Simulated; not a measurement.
# C9: batch in weak fields, harmonic vibrations and relaxing the atoms

The task, for C9: 5 runs in a chain (batch in weak fields, harmonic vibrations and relaxing the atoms).

Program: an electronic-structure code. Level of theory: DFT B3LYP, Gaussian basis 6-31g*, and further levels as typed in the inputs. These are calculated values, not measurements.

**Experimental background.**

Infrared absorption of C₉ isolated in solid neon gives precise positions for the matrix-held molecule. At 5 K three antisymmetric stretching fundamentals lie at 2081.13 ± 0.03 (ν₅), 2010.02 ± 0.01 (ν₆) and 1602.74 ± 0.01 cm⁻¹ (ν₇) [1]; the uncertainties are 95% bounds on Gaussian fits to the peaks [1]. A second neon-matrix study, at 6.5 K, puts the ν₆ band at 2010.5 cm⁻¹ [2]. The difference of 0.5 cm⁻¹ exceeds the fit uncertainty, which is only statistical. Harmonic frequencies for the free chain should lie above the two higher fundamentals by some tens of cm⁻¹, mainly through anharmonicity; the neon shift is much smaller.

Infrared depletion spectroscopy of a supersonic molecular beam gives gas-phase band centres at 4.8, 5.0 and 6.3 μm [3], assigned by comparison with density-functional calculations [3]. They correspond to ν₅, ν₆ and ν₇ in turn, but a step of 0.1 μm is about 40 cm⁻¹ near 5 μm, too coarse to reveal a matrix shift. A weaker band at 3.3 μm is attributed to a combination mode with the help of anharmonic calculations [3], and has no counterpart among harmonic fundamentals.

Ultraviolet absorption of laser-ablated graphite species in solid argon shows a band at 307.5 nm, assigned to C₉ from earlier work [4]. Argon lowers the energy of this strong transition, so the free molecule absorbs at a shorter wavelength.

Sources

[1] "Production of carbon clusters $\text{C}_3$ to $\text{C}_{12}$ with a cryogenic buffer-gas beam source" (2017, arXiv:1707.03312)
[2] "Separate silicate and carbonaceous solids formed from mixed atomic and molecular species diffusing in neon ice" (2020, arXiv:2002.10728)
[3] "Infrared bands of neutral gas-phase carbon clusters in a broad spectral range" (2024, doi:10.1039/d3cp05756a)
[4] "Laboratory experiments on the low temperature formation of carbonaceous grains in the ISM" (2017, arXiv:1710.08445)

This is context; the session makes no direct comparison.

## Step 1: The structure to begin with

Bond lengths: C1–C2 1.291 Å, C2–C3 1.293 Å, C3–C4 1.275 Å, C4–C5 1.281 Å, C5–C6 1.281 Å, C6–C7 1.275 Å, C7–C8 1.293 Å, C8–C9 1.291 Å. Angles: C1–C2–C3 180.0°, C2–C3–C4 180.0°, C3–C4–C5 180.0°, C4–C5–C6 180.0°, C5–C6–C7 180.0°, C6–C7–C8 180.0°, C7–C8–C9 180.0°.

As a file:

```xyz
9

C     0.0000    0.0000   -5.1402
C     0.0000    0.0000   -3.8489
C     0.0000    0.0000   -2.5557
C     0.0000    0.0000   -1.2806
C     0.0000    0.0000    0.0000
C     0.0000    0.0000    1.2806
C     0.0000    0.0000    2.5557
C     0.0000    0.0000    3.8489
C     0.0000    0.0000    5.1402
```

## Step 2: Batch in weak fields: C9

It takes final geometries of earlier steps.

File input.yaml:

```yaml
hamiltonian:
  xc: { name: B3LYP }
batch:
  members: [f0p.yaml, f0m.yaml, f1p.yaml, f1m.yaml, f2p.yaml, f2m.yaml]
output:
  forces: true
scf:
  lower_state_search: "off"
# f0m.yaml, one of 6 members:
crystal:
  periodic: [false, false, false]
  atoms:
    - { symbol: C, position_ang: [0.0, 0.0, -5.14017794] }
    - { symbol: C, position_ang: [0.0, 0.0, -3.84890085] }
    - { symbol: C, position_ang: [0.0, 0.0, -2.55573512] }
    - { symbol: C, position_ang: [0.0, 0.0, -1.28060347] }
    - { symbol: C, position_ang: [0.0, 0.0, 0.0] }
    - { symbol: C, position_ang: [0.0, 0.0, 1.28060348] }
    - { symbol: C, position_ang: [0.0, 0.0, 2.55573512] }
    - { symbol: C, position_ang: [0.0, 0.0, 3.84890085] }
    - { symbol: C, position_ang: [0.0, 0.0, 5.14017793] }
basis:
  gaussian:
    orbitals: "6-31g*"
    point_charges:
      - { charge: 2.500062, position_ang: [60.0, 0.0, 0.0] }
      - { charge: -2.500062, position_ang: [-60.0, 0.0, 0.0] }
```

Log, cut to the lines that bear on the results:

```text
Warning: RAYON_NUM_THREADS=8 ignored (pool sized by the plan → 8); use --threads N
[...]
Functional definition: B3LYP
[...]
Member 1: Total energy: -9320.41351639 eV, -342.5188791240 hartree
Member 1: Atom 0 at     0.000000     0.000000    -5.140178 Å, force     0.005170    -0.000000     0.000969 eV/Å
Member 1: Atom 1 at     0.000000     0.000000    -3.848901 Å, force    -0.001277     0.000000    -0.000834 eV/Å
Member 1: Atom 2 at     0.000000     0.000000    -2.555735 Å, force    -0.004547    -0.000000    -0.000563 eV/Å
Member 1: Atom 3 at     0.000000     0.000000    -1.280603 Å, force     0.002208     0.000000    -0.000511 eV/Å
Member 1: Atom 4 at     0.000000     0.000000     0.000000 Å, force    -0.003183    -0.000000     0.000001 eV/Å
Member 1: Atom 5 at     0.000000     0.000000     1.280603 Å, force     0.002208    -0.000000     0.000509 eV/Å
Member 1: Atom 6 at     0.000000     0.000000     2.555735 Å, force    -0.004547     0.000000     0.000564 eV/Å
Member 1: Atom 7 at     0.000000     0.000000     3.848901 Å, force    -0.001277    -0.000000     0.000833 eV/Å
Member 1: Atom 8 at     0.000000     0.000000     5.140178 Å, force     0.005170     0.000000    -0.000968 eV/Å
Member 1: Dipole moment:    -0.006419     0.000000    -0.000000 e Å
Member 1: Checks for a lower state left out: stability, starts, cluster_reference, orbital_swaps, neighbouring_geometries, increment
Member 3: Total energy: -9320.41351639 eV, -342.5188791240 hartree
[...]
Member 5: Atom 7 at     0.000000     0.000000     3.848901 Å, force     0.000000    -0.000000     0.091924 eV/Å
Member 5: Atom 8 at     0.000000     0.000000     5.140178 Å, force    -0.000000     0.000000    -0.046975 eV/Å
Member 5: Dipole moment:     0.000000     0.000000    -0.096202 e Å
Member 5: Checks for a lower state left out: stability, starts, cluster_reference, orbital_swaps, neighbouring_geometries, increment
Member 4: Total energy: -9320.41442111 eV, -342.5189123720 hartree
Member 4: Atom 0 at     0.000000     0.000000    -5.140178 Å, force    -0.000000    -0.000000     0.046976 eV/Å
Member 4: Atom 1 at     0.000000     0.000000    -3.848901 Å, force     0.000000     0.000000    -0.091925 eV/Å
Member 4: Atom 2 at     0.000000     0.000000    -2.555735 Å, force    -0.000000    -0.000000     0.080739 eV/Å
Member 4: Atom 3 at     0.000000     0.000000    -1.280603 Å, force     0.000000     0.000000    -0.076402 eV/Å
Member 4: Atom 4 at     0.000000     0.000000     0.000000 Å, force    -0.000000    -0.000000     0.078813 eV/Å
Member 4: Atom 5 at     0.000000     0.000000     1.280603 Å, force     0.000000    -0.000000    -0.075437 eV/Å
Member 4: Atom 6 at     0.000000     0.000000     2.555735 Å, force    -0.000000     0.000000     0.081981 eV/Å
Member 4: Atom 7 at     0.000000     0.000000     3.848901 Å, force     0.000000    -0.000000    -0.090642 eV/Å
Member 4: Atom 8 at     0.000000     0.000000     5.140178 Å, force    -0.000000     0.000000     0.045742 eV/Å
Member 4: Dipole moment:     0.000000     0.000000     0.096201 e Å
Member 4: Checks for a lower state left out: stability, starts, cluster_reference, orbital_swaps, neighbouring_geometries, increment
```

Wall time 8.9 s (8 threads of Arm Neoverse V1, shared host); peak memory 1 GiB.

## Step 3: Harmonic vibrations

It takes the final geometry of step 2.

File input.yaml:

```yaml
crystal:
  periodic: [false, false, false]
  atoms:
    - { symbol: C, position_ang: [0.0, 0.0, -5.14017794] }
    - { symbol: C, position_ang: [0.0, 0.0, -3.84890085] }
    - { symbol: C, position_ang: [0.0, 0.0, -2.55573512] }
    - { symbol: C, position_ang: [0.0, 0.0, -1.28060347] }
    - { symbol: C, position_ang: [0.0, 0.0, 0.0] }
    - { symbol: C, position_ang: [0.0, 0.0, 1.28060348] }
    - { symbol: C, position_ang: [0.0, 0.0, 2.55573512] }
    - { symbol: C, position_ang: [0.0, 0.0, 3.84890085] }
    - { symbol: C, position_ang: [0.0, 0.0, 5.14017793] }
basis:
  gaussian: { orbitals: "6-31g*" }
hamiltonian:
  xc: { name: B3LYP }
phonons: {}
```

On the command line:

```console
$ dft run input.yaml --threads 8 --pin off --max-ram 16384MiB --backend cpu --events-out ev --progress --plain --runs-dir out
```

Log, cut to the lines that bear on the results:

```text
Warning: RAYON_NUM_THREADS=8 ignored (pool sized by the plan → 8); use --threads N
[...]
[... 1 set-up line as earlier in the session ...]
[...]
1453 factors; integrals over basis functions are off by at most 3.3e-4 eV
[...]
a density is far from that of the atoms, so the factors are made again for it
1539 factors; integrals over basis functions are off by at most 3.1e-4 eV
mean field -9320.41313635 eV, -342.5188651579 hartree, gradient 6.6e-5 eV, S^2 0.000000; 0 other end points of the search recorded, 0 dependent functions left out
[...]
reference -9320.41345287 eV, -342.5188767897 hartree; 27, 27 occupied and 108, 108 virtual orbitals, 1539 factors
[...]
1453 factors; integrals over basis functions are off by at most 3.3e-4 eV
a density is far from that of the atoms, so the factors are made again for it
1537 factors; integrals over basis functions are off by at most 3.1e-4 eV
[...]
reference -9320.41341034 eV, -342.5188752270 hartree; 27, 27 occupied and 108, 108 virtual orbitals, 1536 factors
[...]
1453 factors; integrals over basis functions are off by at most 3.3e-4 eV
a density is far from that of the atoms, so the factors are made again for it
1536 factors; integrals over basis functions are off by at most 3.1e-4 eV
mean field -9320.41309383 eV, -342.5188635953 hartree, gradient 1.1e-6 eV, S^2 0.000000; 0 other end points of the search recorded, 0 dependent functions left out
[...]
reference -9320.41341034 eV, -342.5188752270 hartree; 27, 27 occupied and 108, 108 virtual orbitals, 1536 factors
[...]
1453 factors; integrals over basis functions are off by at most 3.3e-4 eV
[...]
a density is far from that of the atoms, so the factors are made again for it
1536 factors; integrals over basis functions are off by at most 3.1e-4 eV
mean field -9320.41309383 eV, -342.5188635953 hartree, gradient 1.1e-6 eV, S^2 0.000000; 0 other end points of the search recorded, 0 dependent functions left out
[...]
```

## Step 4: More of the same log: b3s-vib

The log, continued, cut to the lines that bear on the results:

```text
reference -9320.41341034 eV, -342.5188752269 hartree; 27, 27 occupied and 108, 108 virtual orbitals, 1536 factors
[...]
1453 factors; integrals over basis functions are off by at most 3.3e-4 eV
a density is far from that of the atoms, so the factors are made again for it
1536 factors; integrals over basis functions are off by at most 3.1e-4 eV
mean field -9320.41309383 eV, -342.5188635953 hartree, gradient 1.1e-6 eV, S^2 0.000000; 0 other end points of the search recorded, 0 dependent functions left out
[...]
reference -9320.41341034 eV, -342.5188752270 hartree; 27, 27 occupied and 108, 108 virtual orbitals, 1536 factors
[...]
1453 factors; integrals over basis functions are off by at most 3.2e-4 eV
a density is far from that of the atoms, so the factors are made again for it
1535 factors; integrals over basis functions are off by at most 3.1e-4 eV
[...]
Atom 1 at     0.000000     0.000000    -3.848901 Å, force     0.000000     0.000000    -0.000825 eV/Å
Atom 2 at     0.000000     0.000000    -2.555735 Å, force    -0.000000     0.000000    -0.000564 eV/Å
Atom 3 at     0.000000     0.000000    -1.280603 Å, force     0.000000    -0.000000    -0.000510 eV/Å
Atom 4 at     0.000000     0.000000     0.000000 Å, force    -0.000000    -0.000000     0.000000 eV/Å
Atom 5 at     0.000000     0.000000     1.280603 Å, force     0.000000     0.000000     0.000510 eV/Å
Atom 6 at     0.000000     0.000000     2.555735 Å, force     0.000000     0.000000     0.000564 eV/Å
Atom 7 at     0.000000     0.000000     3.848901 Å, force     0.000000    -0.000000     0.000825 eV/Å
Atom 8 at     0.000000     0.000000     5.140178 Å, force    -0.000000     0.000000    -0.000966 eV/Å
Dipole moment:    -0.000000    -0.000000     0.000000 e Å
Vibrations: 53.26 53.26 132.32 132.32 228.05 228.05 326.47 326.47 464.99 558.80 558.80 716.62 716.62 896.55 911.31 911.31 1295.52 1671.40 1971.62 2133.13 2215.77 2274.51 cm⁻¹, zero-point energy 1.164035 eV
```

Wall time 39 s (8 threads of Arm Neoverse V1, shared host); peak memory 0.33 GiB.

Harmonic frequencies from the force constants, with rigid motions projected out (i: imaginary):

| mode | cm⁻¹ | IR (km/mol) |
| --- | --- | --- |
| 1 | 53 | 7.1 |
| 2 | 53 | 7.1 |
| 3 | 132 | 0.0 |
| 4 | 132 | 0.0 |
| 5 | 228 | 8.9 |
| 6 | 228 | 8.9 |
| 7 | 327 | 0.0 |
| 8 | 327 | 0.0 |
| 9 | 465 | 0.0 |
| 10 | 559 | 0.0 |
| 11 | 559 | 0.0 |
| 12 | 717 | 0.0 |
| 13 | 717 | 0.0 |
| 14 | 897 | 0.2 |
| 15 | 912 | 7.9 |
| 16 | 912 | 7.9 |
| 17 | 1296 | 0.0 |
| 18 | 1672 | 341.3 |
| 19 | 1973 | 0.0 |
| 20 | 2134 | 6188.8 |
| 21 | 2217 | 4018.9 |
| 22 | 2276 | 0.0 |

[end of part 1 of 2]
